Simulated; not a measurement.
# Os: stress in a strained cell, part 2 of 2

Os is deformed so: zz strain of +3 %. What stress and forces result, by LAPW, PAW and all-electron datasets made for the crystal?

DFT PBEsol; a database cell (COD). «Crystal datasets» are all-electron PAW datasets made for this crystal. The steps go on from the part before.

## 5. All-electron PAW on datasets made for the crystal

input.yaml reads:

```yaml
crystal:
  lattice:
    - [2.7340999755, 0.0, 0.0]
    - [-1.3670499878, 2.3678000353, 0.0]
    - [0.0, 0.0, 4.449291]
  atoms:
    - { symbol: Os, position: [0.3333333333, 0.6666666667, 0.25] }
    - { symbol: Os, position: [0.6666666667, 0.3333333333, 0.75] }
kpoints:
  mp_grid: { grid: [15, 15, 9] }
scf:
  occupations: { method: fermi_dirac, width: 0.05 }
hamiltonian:
  xc: pbesol
  pseudopotentials: { kind: all_electron, datasets: crystal }
output:
  forces: true
  stress: true
  eigenvalues: true
  efg: { contact_densities: true }
```

Launch:

```bash
dft run input.yaml --threads 1 --pin off --max-ram 3072MiB --backend cpu --events-out ev --progress --plain --runs-dir out
```

What it wrote:

```text
hamiltonian.pseudopotentials.datasets: crystal makes datasets for this crystal and solves the spheres of its atoms anew in each pass: cutoff 300.0 eV, the density's 1200.0 eV; for an error of 0.50 meV an atom under PBE, 1.0 meV for the cell; an energy difference from a run of another recipe may be off by several times the error for the cell, under r2SCAN by more, where some 0.1 meV an atom stays at smaller errors; Os in spheres of 1.360 Å, 8 of its electrons in bands, 22 on its site; only band paths and densities of states list, in semicore columns, the levels of the semicore shells that are solved separately: 4f of Os, 5s of Os, 5p of Os
band count auto-derived: 13 (N_el = 16.0; filled up to band 8; 12 by the electrons, moments and atoms)
Os: output.efg is read without spin–orbit coupling, which moves field gradients at and beside such atoms by some per cent and up to a factor of two; PAW files take it under magnetization.noncollinear and magnetization.spin_orbit
Engine: dft
Pseudopotentials: kind: all_electron
Pseudopotential: Os, paw, valence charge 30, recommended cutoff 300 eV (normal), Koelling and Harmon's equation, gaussian nucleus
Functional definition: PBEsol
  exchange = pbesol_x
  correlation = pbesol_c
Crystal: 2 atoms, lattice volume = 28.804 Å³
Basis set: ecut = 300 eV, 325 PW (Γ), exchange–correlation on 32×32×54 points (8 copies of the dense FFT grid, shifted against one another)
Bands: 13, of which v1, the nominal top of the filled ones, is band 8 counted from 1 (7 counted from 0)
Symmetry: 24 space group operations
Space group: P63/mmc (ITA 194), of the structure as read, at distance tolerance 3.1e-5 Å
k-points: 135 of 2025
Non-local potential: Os, projectors of the file, l = 0: 1, l = 1: 1, l = 2: 2
PAW form: soft (Blöchl's): semilocal exchange-correlation on the pseudo side does not see the compensation charge
PAW one-centre angular grid: Os, 590 points (default); XC on its mesh's 1813 points in the sphere
Initial density: superposition of atomic densities (neutral atoms: chi_scale 0, normalization atom)
Initial wavefunctions: pseudopotential atomic-orbital guess
Functional: x = pbesol(κ = 0.804, μ = 0.12345679012345678), c = pbesol(β = 0.046)
iter 1 solved again at ethr=3.44e-2 eV; its pass at ethr=1.00e-1 eV (dr2=5.50e0 eV) is discarded
SCF iter   1: F=—  HF=-938586.513943 eV  |F-HF|=—  |Δ(HF+E_count)|=         —  Δρ=1.41e-1  dr2=5.68e0  ethr=3.44e-2  ⟨swp⟩=2.0  Hψ=10439  notcnv=0
preconditioner: auto → none  [metal: Δε(μ)=0.040 eV  Ē_g=8.309 eV  σ=0.050 eV  W_gap=0.19  n_scr=2 (ndim 8)  ℏωp=27.7 eV  f_vac=0.000  D(μ)=1.15/eV (n_scr^D=8)  sad-step TF]
SCF iter   2: F=—  HF=-938585.656450 eV  |F-HF|=—  |Δ(HF+E_count)|=   8.57e-1  Δρ=8.49e-2  dr2=2.08e0  ethr=3.44e-2  ⟨swp⟩=2.0  Hψ=3510  notcnv=0
iter 3 solved again at ethr=1.20e-3 eV; its pass at ethr=1.30e-2 eV (dr2=1.93e-1 eV) is discarded
SCF iter   3: F=—  HF=-938584.791678 eV  |F-HF|=—  |Δ(HF+E_count)|=   8.65e-1  Δρ=2.68e-2  dr2=1.95e-1  ethr=1.20e-3  ⟨swp⟩=2.1  Hψ=8306  notcnv=0  defer=2
SCF iter   4: F=—  HF=-938584.822896 eV  |F-HF|=—  |Δ(HF+E_count)|=   3.12e-2  Δρ=5.02e-3  dr2=6.81e-3  ethr=1.20e-3  ⟨swp⟩=3.0  Hψ=3800  notcnv=0
SCF iter   5: F=—  HF=-938584.825048 eV  |F-HF|=—  |Δ(HF+E_count)|=   2.15e-3  Δρ=1.68e-4  dr2=3.62e-6  ethr=4.26e-5  ⟨swp⟩=3.0  Hψ=5173  notcnv=0  defer=1
SCF iter   6: F=—  HF=-938584.826107 eV  |F-HF|=—  |Δ(HF+E_count)|=   1.06e-3  Δρ=1.74e-4  dr2=2.44e-6  ethr=2.26e-8  ⟨swp⟩=4.0  Hψ=5944  notcnv=0
SCF iter   7: F=—  HF=-938584.826108 eV  |F-HF|=—  |Δ(HF+E_count)|=   8.70e-7  Δρ=3.48e-5  dr2=2.02e-7  ethr=1.52e-8  ⟨swp⟩=3.0  Hψ=3687  notcnv=0
SCF iter   8: F=-938584.826108 eV  HF=-938584.826108 eV  |F-HF|=7.33e-9  |Δ(HF+E_count)|=   1.53e-7  Δρ=7.55e-6  dr2=1.42e-8  ethr=1.26e-9  ⟨swp⟩=3.0  Hψ=3937  notcnv=0
SCF 1 converged in 8 iterations: F = -938584.826117 eV  dr2 = 1.42e-8
  Residual-converged pass: ⟨swp⟩=2.9  Hψ=3009  notcnv=0  max |occ|·‖R‖ = 5.2e-6 eV (tolerance 5.3e-6 eV)  dr2=1.44e-8  dr2_onsite=1.90e-8  max |Δocc| = 7.5e-10
SCF converged after 8 iterations
Free energy (F): -938584.826117 eV
Harris-Foulkes:  -938584.826117 eV  (|F-HF|=7.33e-9)
Internal energy: -938584.817097 eV  (E = F + TS)
E sigma→0 (E₀):  -938584.821607 eV
Entropy (-TS):   -0.009021 eV (-4.510 meV/atom)
Past the cutoff: the bands carry plane waves up to 1.75 times it, of which those up to 1.5 times it add -0.000336 eV an atom, each by itself; the spheres take 0.000178 eV an atom off the energy for waves past 1.75 times it
By the cutoff:   a pressure is off by up to 0.007 GPa (1.2 times the spheres' own share and the shells' term, over an atom's volume, and 0.004 GPa: a bound that held against runs at twice the plane waves)
Past the cutoffs: a stress includes 0.0026 GPa for waves and charges beyond them, in addition to the slope of what the spheres take
In the spheres:  the bands' charges fall short by 6.3e-7 e at most (sound up to 1e-3), those of shells solved beside the bands by 7.2e-8 e (sound up to 5e-4)
Fermi energy:    31.456678 eV
--- Per-component energies (eV) ---
  The terms above E_closure are by the made datasets' own strengths, without shells solved beside the bands.
--- Forces (eV/Å), atoms counted from 1 ---
  atom   1  Os     0.00000000     0.00000000    -0.00000000
  atom   2  Os    -0.00000000    -0.00000000     0.00000000
  max |Σ_I F_I| component: 0.00e0 eV/Å
--- Stress (GPa, compression-positive) ---
       -8.838947       0.000000       0.000000
        0.000000      -8.838947      -0.000000
        0.000000      -0.000000     -25.612846
  P = ⅓ Tr σ = -14.4302 GPa (-144.302 kbar)
  It holds what live shells' own plane waves past their cutoff add
--- PAW observables at the nuclei: V_zz in 10²¹ V/m², potentials from the cell's mean, atoms counted from 1 ---
  atom   1  Os V_zz =    -0.624917   η = 0.0000   by run symmetry: allowed
            electrostatic potential = -15465.970057 V   contact ρ = 10292924.089024 e/Å³
  atom   2  Os V_zz =    -0.624917   η = 0.0000   by run symmetry: allowed
            electrostatic potential = -15465.970057 V   contact ρ = 10292924.089024 e/Å³
--- Band table (eV; the first three rows and the last of 135) ---
  k-point 0: bands = ["20.7452", "23.8707", "28.4565", "28.5795", "28.5795", "29.3086", "29.3086", "30.2408", "30.2408", "31.1387", "33.1169"]
  k-point 1: bands = ["20.8880", "23.8780", "28.3824", "28.5156", "28.5156", "29.2290", "29.2290", "30.4250", "30.4250", "30.6752", "33.1196"]
  k-point 2: bands = ["21.3007", "23.8667", "28.1878", "28.4066", "28.4066", "29.0263", "29.0263", "29.6501", "30.8810", "30.8810", "33.0817"]
  k-point 134: bands = ["25.8799", "25.8799", "26.5155", "26.8676", "28.1342", "28.1342", "29.9666", "30.3221", "33.1340", "33.1340", "39.2930"]
```

It took 16 s on 1 thread of Arm Neoverse V2, shared host; peak memory 0.58 GiB.

This run gives: pressure -14.43 GPa; no gap; Vzz Os1 -0.62 (η = 0.00) (10²¹ V/m²).

## 6. Stress and forces compared

Stress (GPa, compression positive):

```tsv
method	xx	yy	zz	yz	xz	xy
LAPW	-8.84	-8.84	-25.61	0.00	0.00	0.00
PAW	-8.86	-8.86	-25.63	0.00	0.00	0.00
crystal datasets	-8.84	-8.84	-25.61	0.00	0.00	0.00
```

```
          method  pressure (GPa)  Vzz Os1 (10²¹ V/m²)  SCF cycles, all passes
            LAPW          -14.43                    –                       8
             PAW          -14.45                -0.62                       6
crystal datasets          -14.43                -0.62                       8
```

## 7. Results

The summary covers parts 1 to 2.

| quantity | value |
| --- | --- |
| pressure | LAPW -14.43, PAW -14.45, crystal datasets -14.43 GPa |
| largest shear or deviatoric stress (LAPW) | 11.18 GPa |

**Reading.** The largest part of the stress beyond the pressure is 11.18 GPa in size, in the zz component; the atoms are carried along and not relaxed. No run of the undeformed cell stands beside it, so the pressure holds what the given cell had before the change. PAW: stress within 0.03 GPa of LAPW. Crystal datasets: stress within 0.01 GPa of LAPW. Spin-orbit coupling is left out, though the cell holds Os; in elements this heavy it can shift bands and gaps by tenths of an eV.
